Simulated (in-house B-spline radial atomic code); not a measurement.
# Cf⁴²⁺: ionisation energy by several methods

How far do functionals differ on the ionisation energy of Cf⁴²⁺? Each run solves Cf⁴²⁺ and then the next ion ([Kr] 4d10 4f9).

Program: in-house B-spline radial atomic code version 1. Level of theory: scalar-relativistic (X2C), several functionals, spin-polarised; spherical all-electron atom at the radial basis limit. These are calculated values, not measurements, unless marked.

## (1) What is computed

| Quantity | Value |
| --- | --- |
| element | californium (Z = 98) |
| charge | +42 |
| electrons | 56 |
| configuration | [Kr] 4d10 4f10 |
| nucleus | Fermi, rms radius 5.843 fm |

The outer shells:

[Kr] 4d10 4f10
```
[Kr] core
4d [↑↓][↑↓][↑↓][↑↓][↑↓]
4f [↑↓][↑↓][↑↓][↑ ][↑ ][↑ ][↑ ]
```

Where spins are not typed, each open shell is filled with up spins first.

## (2) PW91, a GGA

Settings, as recorded:

```ini
Z = 98
electrons = 56.0
configuration = [Kr] 4d10 4f10
hamiltonian = x2c
method = pw91,pw91
spin_polarised = True
nucleus = fermi
rms_radius = 5.843482606682491
mass_number = 251
atomic_mass = 251.079587171
speed_of_light = 137.035999084
```

The program writes no log. Results of the run, from its result record (rounded, main fields):

```text
status: converged
scf [iteration, energy, orbital gradient]:
  - [1, -31784.9509699, 6.12]
  - [2, -31929.5760151, 2.33]
  - [3, -31949.4137448, 0.785]
  - [4, -31951.6132941, 0.253]
  - [5, -31951.8220282, 0.0935]
  - [6, -31951.8585957, 0.00297]
  - [7, -31951.8586203, 2.55e-05]
  - [8, -31951.8586203, 1.09e-06]
  - [9, -31951.8586203, 1.22e-08]
energy [hartree]: {"total": -31951.8586203, "kinetic": 40850.6247162, "nuclear": -80545.1324229, "coulomb": 8227.38735632, "xc": -484.738270025}
orbitals [hartree, bohr; first row names the columns]:
  - ["name", "occ", "eps", "<r>", "<r^2>", "<1/r>", "r_max"]
  - ["1s up", 1.0, -5016.0898, 0.011414, 0.0001909, 162.96, 0.0060978]
  - ["1s down", 1.0, -5016.0905, 0.011414, 0.0001909, 162.96, 0.0060978]
  - ["2s up", 1.0, -1009.3457, 0.050869, 0.0031439, 39.438, 0.043447]
  - ["2s down", 1.0, -1009.3367, 0.050867, 0.0031437, 39.439, 0.043446]
  - ["2p up", 3.0, -838.17035, 0.048371, 0.00289, 27.043, 0.03706]
  - ["2p down", 3.0, -838.16181, 0.048369, 0.0028898, 27.043, 0.03706]
  - ["3s up", 1.0, -303.50763, 0.13321, 0.020475, 13.774, 0.12423]
  - ["3s down", 1.0, -303.28258, 0.13314, 0.020456, 13.784, 0.12419]
  - ["3p up", 3.0, -256.36153, 0.13808, 0.022246, 10.549, 0.12763]
  - ["3p down", 3.0, -256.12028, 0.138, 0.02222, 10.557, 0.12757]
  - ["3d up", 5.0, -216.19455, 0.12708, 0.018856, 9.4139, 0.10501]
  - ["3d down", 5.0, -216.00368, 0.12698, 0.018825, 9.4207, 0.10495]
  - ["4s up", 1.0, -120.0692, 0.28182, 0.089722, 5.9385, 0.27269]
  - ["4s down", 1.0, -119.7465, 0.28202, 0.089844, 5.9304, 0.27276]
  - ["4p up", 3.0, -104.03446, 0.30152, 0.10323, 4.8273, 0.29112]
  - ["4p down", 3.0, -103.73728, 0.3018, 0.10341, 4.8202, 0.29122]
  - ["4d up", 5.0, -88.598469, 0.3081, 0.10882, 4.319, 0.29218]
  - ["4d down", 5.0, -88.305744, 0.30851, 0.1091, 4.3114, 0.29234]
  - ["4f up", 7.0, -74.022164, 0.29015, 0.096228, 4.005, 0.24519]
  - ["4f down", 3.0, -73.676869, 0.29071, 0.096642, 3.9992, 0.24554]
sum_r [bohr^k]: {"-1": 876.1024, "1": 11.13975, "2": 3.239321}
ionisation_energy [hartree]: 75.04711
```

Wall time 0.35 s (1 thread, shared host).

The run also solves the next ion with the same method; the record keeps the difference, ionisation_energy.

## (3) LDA (VWN5)

Changes to the settings of step 2:

```diff
@@ -4,3 +4,3 @@
 hamiltonian = x2c
-method = pw91,pw91
+method = lda,vwn
 spin_polarised = True
```

Result record:

```text
status: converged
iterations: 8
energy [hartree]: {"total": -31930.1234427, "kinetic": 40796.9214846, "nuclear": -80489.8258914, "coulomb": 8225.56927812, "xc": -462.788313988}
orbitals [hartree, bohr; first row names the columns]:
  - ["name", "occ", "eps", "<r>"]
  - ["1s up", 1.0, -5011.2275, 0.011425]
  - ["1s down", 1.0, -5011.2281, 0.011425]
  - ["2s up", 1.0, -1008.4626, 0.050909]
  - ["2s down", 1.0, -1008.4483, 0.050907]
  - ["2p up", 3.0, -837.92527, 0.048385]
  - ["2p down", 3.0, -837.91219, 0.048383]
  - ["3s up", 1.0, -303.26165, 0.13331]
  - ["3s down", 1.0, -303.03319, 0.13325]
  - ["3p up", 3.0, -256.29018, 0.13814]
  - ["3p down", 3.0, -256.04814, 0.13806]
  - ["3d up", 5.0, -216.17851, 0.12711]
  - ["3d down", 5.0, -215.98251, 0.12701]
  - ["4s up", 1.0, -119.95879, 0.28196]
  - ["4s down", 1.0, -119.64097, 0.28215]
  - ["4p up", 3.0, -103.97347, 0.30166]
  - ["4p down", 3.0, -103.67881, 0.30192]
  - ["4d up", 5.0, -88.56988, 0.30817]
  - ["4d down", 5.0, -88.281167, 0.30856]
  - ["4f up", 7.0, -74.017323, 0.29012]
  - ["4f down", 3.0, -73.68194, 0.29063]
sum_r [bohr^k]: {"-1": 875.3882, "1": 11.14194, "2": 3.240706}
ionisation_energy [hartree]: 75.0532712
```

It took 0.32 s on 1 thread, shared host.

## (4) r2SCAN, a meta-GGA

Changes to the settings of step 3:

```diff
@@ -4,3 +4,3 @@
 hamiltonian = x2c
-method = lda,vwn
+method = r2scan
 spin_polarised = True
```

Result record:

```text
status: converged
iterations: 7
energy [hartree]: {"total": -31948.6457664, "kinetic": 40838.5145515, "nuclear": -80532.6338829, "coulomb": 8227.01364191, "xc": -481.540076933}
orbitals [hartree, bohr; first row names the columns]:
  - ["name", "occ", "eps", "<r>"]
  - ["1s up", 1.0, -5020.3264, 0.011416]
  - ["1s down", 1.0, -5020.3272, 0.011416]
  - ["2s up", 1.0, -1011.4706, 0.050864]
  - ["2s down", 1.0, -1011.4659, 0.050863]
  - ["2p up", 3.0, -839.75032, 0.04838]
  - ["2p down", 3.0, -839.74369, 0.048378]
  - ["3s up", 1.0, -304.66859, 0.13313]
  - ["3s down", 1.0, -304.35786, 0.13304]
  - ["3p up", 3.0, -257.22738, 0.13805]
  - ["3p down", 3.0, -256.89453, 0.13792]
  - ["3d up", 5.0, -216.74699, 0.12714]
  - ["3d down", 5.0, -216.48826, 0.127]
  - ["4s up", 1.0, -120.68871, 0.28184]
  - ["4s down", 1.0, -120.26954, 0.2822]
  - ["4p up", 3.0, -104.52103, 0.3013]
  - ["4p down", 3.0, -104.14052, 0.30173]
  - ["4d up", 5.0, -88.87459, 0.30792]
  - ["4d down", 5.0, -88.489882, 0.3085]
  - ["4f up", 7.0, -74.114558, 0.29014]
  - ["4f down", 3.0, -73.645838, 0.2909]
sum_r [bohr^k]: {"-1": 875.9266, "1": 11.13848, "2": 3.23732}
ionisation_energy [hartree]: 75.0003694
```

It took 0.56 s on 1 thread, shared host.

Meta-GGA runs start from a PBE run whose iterations are not counted.

## (5) All methods side by side

| method | rung | total energy (hartree) | ΔSCF (eV) | −ε highest (eV) | ΔSCF less tabulated (eV) |
| --- | --- | --- | --- | --- | --- |
| LDA (VWN5) | LDA | -31930.1234 | 2042.30 | 2004.99 (4f down) | +82.30 |
| PW91 | GGA | -31951.8586 | 2042.14 | 2004.85 (4f down) | +82.14 |
| r2SCAN | meta-GGA | -31948.6458 | 2040.86 | 2004.01 (4f down) | +80.86 |

**Reading.** The tabulated ionisation energy is 1960 ± 100 eV (tabulated theoretical; NIST Atomic Spectra Database). r2SCAN comes nearest (+80.86 eV) and LDA (VWN5) is farthest (+82.30 eV, 4.2 %). Mean absolute error by rung (exchange-only levels left out): LDA 82.30 eV, GGA 82.14 eV, meta-GGA 80.86 eV. The table's own uncertainty is as large as these misses, so the order means little. All methods miss on the same side by much the same amount, which points to something that they share. Relativistic terms that these runs lack can be as large as the gaps between close methods, so the nearest may be so by luck. Spin-orbit coupling is left out. Open shells are averaged (over orientations, and over spins where the run is restricted), while tables refer to the lowest levels.

Members of this set that are not shown: 4 used exact exchange with fractional occupations of an open shell, which is unsound here.

What each method cost (CPU seconds, one thread, shared host; runs marked * also made radial tables):

| method | CPU time | miss (eV) |
| --- | --- | --- |
| LDA (VWN5) | 0.32 s | +82.30 |
| PW91 | 0.35 s | +82.14 |
| r2SCAN | 0.56 s | +80.86 |
